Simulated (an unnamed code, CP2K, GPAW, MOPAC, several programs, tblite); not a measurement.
# InHO2 from cheap methods to r2SCAN, part 3 of 3

InHO2 is computed with 9 methods, up to r2SCAN.

Several programs; a static lattice, no spin polarisation.

## (10) The ladder

Run the same way but not shown above: PBE/SZV, PBE.

Gap and time are those of the single point on the reference cell; the volume comes from each method's relaxation, or else from its energy curve; the modulus is at fixed shape. Times are rough (shared host). GLLB-SC's gap includes its derivative discontinuity.

```
           method                 kind  gap (eV)  volume (Å³/atom)  B₀ (GPa)  atoms computed  CPU time
              PM6       semi-empirical      9.23                 –         –              96         –
              PM7       semi-empirical      9.34              9.68       240              96         –
GFN2-xTB (tblite)        tight binding      0.06              9.58        95              96         –
         PBE/DZVP          small basis      2.05             10.28       157               8         –
          PBE/SZV          small basis      1.64             10.85       142               8         –
       coarse PBE  low cutoff and mesh      2.00                 –         –               8     1.8 s
          GLLB-SC      model potential      3.97                 –         –               8         –
              PBE          plane waves      2.10             10.17       156               8      14 s
           r2SCAN          plane waves      2.68              9.79       182               8      36 s
```

## (11) Outcome

What follows sums up all 3 parts.

| quantity | value |
| --- | --- |
| r2SCAN | gap 2.68 eV, 9.79 Å³/atom, B₀ 182 GPa |
| gap: nearest and farthest of the other methods | PBE/DZVP (-0.63 eV), PM7 (+6.66 eV) |
| volume: nearest and farthest of the other methods | PM7 (-1.1 %), PBE/SZV (+10.9 %) |
| bulk modulus: nearest and farthest of the other methods | PBE/DZVP (-14 %), GFN2-xTB (tblite) (-48 %) |

In words: For the gap, of the 7 methods compared (full PBE left aside), PBE/DZVP comes nearest to r2SCAN and PM7 is farthest. For the volume, of the 4 methods compared (full PBE left aside), PM7 comes nearest to r2SCAN and PBE/SZV is farthest. Among the 4 methods compared for the bulk modulus (full PBE left aside), PBE/DZVP is nearest to r2SCAN and GFN2-xTB (tblite) farthest. A minimal basis or a coarse cutoff and mesh shifts results by its own error, so closeness to r2SCAN can be chance. Cluster runs see only the k-points that fold onto the zone centre, so their gaps can miss the band edges. GLLB-SC is compared with its derivative discontinuity added. No volume is given for PM6, coarse PBE, which can hide a larger miss. r2SCAN is a yardstick, not the truth: it usually gives gaps below the measured ones. Spin-orbit coupling is left out throughout.

Hardware for the timed runs behind this: 1 to 2 threads of Arm Neoverse V1. The machines were shared with other jobs. One program was a development build of the unnamed code.
